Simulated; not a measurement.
# CH₅BSeSi: single points with varied inputs, part 2 of 2

Gaussian basis; the settings change from run to run. The steps go on from the part before.

### 7 MP2/def2-mTZVPP

in.yaml

```yaml
crystal:
  periodic: [false, false, false]
  atoms:
    - {symbol: Se, position_ang: [-1.457503, 0.108085, 2.170587]}
    - {symbol: Si, position_ang: [-0.664214, 0.352629, 0.061003]}
    - {symbol: B, position_ang: [1.037470, 1.045266, -0.366710]}
    - {symbol: C, position_ang: [1.101501, -0.363578, -0.804133]}
    - {symbol: H, position_ang: [-2.501754, -0.836923, 1.754680]}
    - {symbol: H, position_ang: [-1.647740, -0.228356, -0.878101]}
    - {symbol: H, position_ang: [1.852989, 1.732678, 0.153570]}
    - {symbol: H, position_ang: [0.396553, -0.859299, -1.476960]}
    - {symbol: H, position_ang: [1.971198, -0.996702, -0.631137]}
basis:
  gaussian: {orbitals: def2-mTZVPP}
hamiltonian: {xc: {name: HF}}
correlation: {method: mp2}
```

Run with:

```sh
dft run in.yaml --threads 4 --pin off --events-out ev --progress --plain --max-ram 10444MiB
```

Log:

```text
Functional definition: HF
  name "HF"
  cite "Fock, Z. Phys. 61, 126 (1930) doi:10.1007/BF01340294"
  parent pbe
  exchange = exact_x
  correlation = 0
1174 factors; integrals over basis functions are off by at most 8.8e-4 eV
mean field evaluation 1: about -74942.8403 eV, gradient 3.0e1 eV
mean field evaluation 2: about -74942.8672 eV, gradient 3.0e1 eV
mean field evaluation 4: about -74945.7065 eV, gradient 3.3e0 eV
mean field evaluation 8: about -74945.7632 eV, gradient 2.5e-1 eV
mean field evaluation 16: about -74944.6983 eV, gradient 1.5e1 eV
mean field -74945.76382569 eV, -2754.2060205310 hartree, gradient 2.9e-6 eV, S^2 0.000000; 1 other end points of the search recorded, 0 dependent functions left out
16 core orbitals not correlated: weight in the atoms' cores, before any rotation towards them, 1.000 or more for the frozen orbitals, at most 0.000 for the correlated occupied ones
reference -74945.76382569 eV, -2754.2060205310 hartree; 16, 16 occupied and 94, 94 virtual orbitals, 1174 factors
second order -15.29317750 eV of doubles, -0.00000000 eV of singles
Total energy: -74961.05700320 eV, -2754.7680344381 hartree
```

It took 0.75 s on 4 threads, shared host; peak memory 0.41 GiB.

### 8 B3LYP5/def2-mTZVP

Options: atoms shaken by 0.15 Å, high accuracy.

in.yaml

```yaml
crystal:
  periodic: [false, false, false]
  atoms:
    - {symbol: Se, position_ang: [-1.668188, 0.407255, 2.226423]}
    - {symbol: Si, position_ang: [-0.772812, 0.248812, 0.118738]}
    - {symbol: B, position_ang: [0.819090, 0.985875, -0.340317]}
    - {symbol: C, position_ang: [1.186013, -0.505545, -0.710101]}
    - {symbol: H, position_ang: [-2.832085, -0.851152, 1.836956]}
    - {symbol: H, position_ang: [-1.553470, -0.120895, -0.892480]}
    - {symbol: H, position_ang: [1.896984, 1.725630, 0.159355]}
    - {symbol: H, position_ang: [0.575559, -0.596998, -1.509119]}
    - {symbol: H, position_ang: [2.025293, -0.952967, -0.681215]}
basis:
  gaussian: {orbitals: def2-mTZVP}
hamiltonian: {xc: {name: B3LYP5}}
accuracy: high
output: {forces: true}
```

Same command.

Log (excerpt; [...] marks lines left out):

```text
Functional definition: B3LYP5
  name "B3LYP5"
  cite "Stephens, Devlin, Chabalowski & Frisch, J. Phys. Chem. 98, 11623 (1994) doi:10.1021/j100096a001"
  cite "Becke, Phys. Rev. A 38, 3098 (1988) doi:10.1103/PhysRevA.38.3098"
  cite "Lee, Yang & Parr, Phys. Rev. B 37, 785 (1988) doi:10.1103/PhysRevB.37.785"
  cite "Vosko, Wilk & Nusair, Can. J. Phys. 58, 1200 (1980) doi:10.1139/p80-159"
[...]
2211 factors; integrals over basis functions are off by at most 1.3e-8 eV
[...]
mean field -75013.54959665 eV, -2756.6971016668 hartree, gradient 8.8e-8 eV, S^2 0.000000; 0 other end points of the search recorded, 0 dependent functions left out
[...]
reference -75013.54964035 eV, -2756.6971032726 hartree; 32, 32 occupied and 79, 79 virtual orbitals, 2211 factors
Total energy: -75013.54964035 eV, -2756.6971032726 hartree
Atom 0 at    -1.668188     0.407255     2.226423 Å, force    -2.047243    -2.322590    -1.072516 eV/Å
Atom 1 at    -0.772812     0.248812     0.118738 Å, force     1.506367     0.453649     3.041195 eV/Å
Atom 2 at     0.819090     0.985875    -0.340317 Å, force     6.202888     0.485855     1.217811 eV/Å
Atom 3 at     1.186013    -0.505545    -0.710101 Å, force    -6.426427     7.031064     1.786443 eV/Å
Atom 4 at    -2.832085    -0.851152     1.836956 Å, force     1.905618     2.136791     0.773548 eV/Å
Atom 5 at    -1.553470    -0.120895    -0.892480 Å, force    -2.476890    -1.413522    -2.522773 eV/Å
Atom 6 at     1.896984     1.725630     0.159355 Å, force    -2.646249    -1.050690    -0.834564 eV/Å
Atom 7 at     0.575559    -0.596998    -1.509119 Å, force    -1.822001    -2.025671    -2.964024 eV/Å
Atom 8 at     2.025293    -0.952967    -0.681215 Å, force     5.803937    -3.294886     0.574881 eV/Å
Dipole moment:    -0.375895    -0.232505    -0.073344 e Å
```

Run time: 2.9 s. Hardware: 4 threads, shared host; peak memory 0.48 GiB.

Largest force 9.692 eV/Å, dipole 2.15 D.

### 9 B2GP-PLYP/STO-3G

This run has multiplicity 3, coordinates scaled by 1.12, a grid of angular degree 23, a point charge of 1.00 e beside it.

in.yaml

```yaml
crystal:
  periodic: [false, false, false]
  atoms:
    - {symbol: Se, position_ang: [-1.632403, 0.121055, 2.431058]}
    - {symbol: Si, position_ang: [-0.743920, 0.394944, 0.068323]}
    - {symbol: B, position_ang: [1.161966, 1.170698, -0.410715]}
    - {symbol: C, position_ang: [1.233681, -0.407207, -0.900629]}
    - {symbol: H, position_ang: [-2.801965, -0.937354, 1.965242]}
    - {symbol: H, position_ang: [-1.845469, -0.255759, -0.983473]}
    - {symbol: H, position_ang: [2.075348, 1.940600, 0.171998]}
    - {symbol: H, position_ang: [0.444140, -0.962415, -1.654196]}
    - {symbol: H, position_ang: [2.207742, -1.116307, -0.706874]}
basis:
  gaussian: {orbitals: STO-3G, final_grid: {core_spheres: 8, valence_spheres: 7, degree: 23}, point_charges: [{charge: 1.00, position_ang: [6.955, 0.566, -0.484]}]}
magnetization: {spin_polarized: true, initial_magnetization: 2}
hamiltonian: {xc: {name: B2GP-PLYP}}
```

Same command.

Log (excerpt; [...] marks lines left out):

```text
Functional definition: B2GP-PLYP
  name "B2GP-PLYP"
  cite "Karton, Tarnopolsky, Lamère, Schatz & Martin, J. Phys. Chem. A 112, 12868 (2008) doi:10.1021/jp801805p"
  cite "Becke, Phys. Rev. A 38, 3098 (1988) doi:10.1103/PhysRevA.38.3098"
  cite "Lee, Yang & Parr, Phys. Rev. B 37, 785 (1988) doi:10.1103/PhysRevB.37.785"
[...]
474 factors; integrals over basis functions are off by at most 8.0e-5 eV
[...]
mean field -74153.02526349 eV, -2725.0734157077 hartree, gradient 9.5e-6 eV, S^2 2.038304; 4 other end points of the search recorded, 0 dependent functions left out
16 core orbitals not correlated: weight in the atoms' cores, before any rotation towards them, 0.999 or more for the frozen orbitals, at most 0.000 for the correlated occupied ones
reference -74153.02533072 eV, -2725.0734181780 hartree; 17, 15 occupied and 9, 11 virtual orbitals, 474 factors
second order -5.19442763 eV of doubles, -0.00000000 eV of singles
Total energy: -74154.89532466 eV, -2725.1421391881 hartree
```

Wall time 0.7 s (4 threads, shared host); peak memory 0.41 GiB.

⟨S²⟩ 2.038.

### 10 revPBE/ANO-RCC-VTZP

Set apart from the defaults: atoms shaken by 0.08 Å, a grid of angular degree 11, D4 dispersion.

in.yaml

```yaml
crystal:
  periodic: [false, false, false]
  atoms:
    - {symbol: Se, position_ang: [-1.467660, 0.268984, 2.241217]}
    - {symbol: Si, position_ang: [-0.578051, 0.335638, 0.005835]}
    - {symbol: B, position_ang: [0.931642, 0.845129, -0.384554]}
    - {symbol: C, position_ang: [1.056434, -0.351038, -0.647667]}
    - {symbol: H, position_ang: [-2.482461, -0.866968, 1.701152]}
    - {symbol: H, position_ang: [-1.705146, -0.166399, -0.795198]}
    - {symbol: H, position_ang: [1.889332, 1.674141, 0.057264]}
    - {symbol: H, position_ang: [0.435703, -0.793884, -1.614393]}
    - {symbol: H, position_ang: [1.944380, -1.044137, -0.551400]}
basis:
  gaussian: {orbitals: ANO-RCC-VTZP, final_grid: {core_spheres: 5, valence_spheres: 4, degree: 11}}
hamiltonian: {xc: {name: revPBE}, dispersion: d4}
output: {forces: true}
```

The command is unchanged.

Log (excerpt; [...] marks lines left out):

```text
Functional definition: revPBE
  name "revPBE"
  cite "Zhang & Yang, Phys. Rev. Lett. 80, 890 (1998) doi:10.1103/PhysRevLett.80.890"
  cite "Perdew, Burke & Ernzerhof, Phys. Rev. Lett. 77, 3865 (1996) doi:10.1103/PhysRevLett.77.3865"
[...]
1533 factors; their error is unknown
[...]
mean field -75800.97484587 eV, -2785.6344458398 hartree, gradient 2.2e-5 eV, S^2 0.000000; 0 other end points of the search recorded, 0 dependent functions left out
[...]
reference -75800.97495490 eV, -2785.6344498463 hartree; 32, 32 occupied and 175, 175 virtual orbitals, 1533 factors
Total energy: -75801.56084607 eV, -2785.6559809496 hartree
Relativity: scalar
Atom 0 at    -1.467660     0.268984     2.241217 Å, force    -0.732676    -1.368370    -1.615871 eV/Å
Atom 1 at    -0.578051     0.335638     0.005835 Å, force    -8.324730    -1.820049     3.051099 eV/Å
Atom 2 at     0.931642     0.845129    -0.384554 Å, force     7.492387    18.802603     2.508499 eV/Å
Atom 3 at     1.056434    -0.351038    -0.647667 Å, force     2.147417   -16.391421    -6.383762 eV/Å
Atom 4 at    -2.482461    -0.866968     1.701152 Å, force     1.127730     1.353608     0.770933 eV/Å
Atom 5 at    -1.705146    -0.166399    -0.795198 Å, force    -0.037074    -0.208000    -0.275585 eV/Å
Atom 6 at     1.889332     1.674141     0.057264 Å, force    -1.646846    -1.244885    -0.376942 eV/Å
Atom 7 at     0.435703    -0.793884    -1.614393 Å, force     0.750192     0.354181     2.287433 eV/Å
Atom 8 at     1.944380    -1.044137    -0.551400 Å, force    -0.776401     0.522334     0.034196 eV/Å
Dipole moment:    -0.056098    -0.295037    -0.292475 e Å
```

Run time: 2.2 s. Hardware: 4 threads, shared host; peak memory 0.41 GiB.

Largest force 20.395 eV/Å, dipole 2.01 D.

### 11 All runs side by side

```csv
level,charge,multiplicity,geometry,functions,energy (eV),time
PBE-QIDH/aug-cc-pVTZ,0,1,relaxed,316,-74998.058,17 s
PBE0/cc-pVTZ-DK,0,1,relaxed,207,-75797.072,2 s
PBEsol/def2-mTZVPP,0,1,relaxed,126,-74938.034,0.55 s
wB97X/cc-pVTZ,0,1,relaxed,207,-75023.252,3.2 s
LC-wPBE/ANO-RCC-VTZP,0,1,shaken,207,-75798.700,1.7 min
MP2/def2-mTZVPP,0,1,relaxed,126,-74961.057,0.75 s
B3LYP5/def2-mTZVP,0,1,shaken,111,-75013.550,2.9 s
B2GP-PLYP/STO-3G,0,3,"scaled, point charge",42,-74154.895,0.7 s
revPBE/ANO-RCC-VTZP,0,1,shaken,207,-75801.561,2.2 s
```

### 12 What came out

What follows sums up all 2 parts.

```
                                         quantity                          value
                                             runs                              9
                                         quickest     PBEsol/def2-mTZVPP, 0.55 s
                                          slowest  LC-wPBE/ANO-RCC-VTZP, 1.7 min
spread of total energies, same state and geometry                       859.0 eV
                  dipole, same state and geometry                 1.63 to 1.88 D
```

What this shows: LC-wPBE/ANO-RCC-VTZP took 182 times as long as PBEsol/def2-mTZVPP. The jobs differ in tasks and options as well as level. Total energies at one charge and spin differ by 859 eV between levels, so only differences within one level mean anything. Some of these runs are scalar-relativistic and others not, which shifts the totals of all-electron atoms past neon by eV; core potentials, where a basis has them, take the core out of the total altogether. At the PBE0-D4/def2-TZVP geometry and in the same state, runs without warnings or point charges leave forces up to 0.39 eV/Å (PBEsol/def2-mTZVPP), against 20.4 eV/Å where the atoms were moved. At that geometry and state the dipole changes by 16 % between the lowest and highest value.
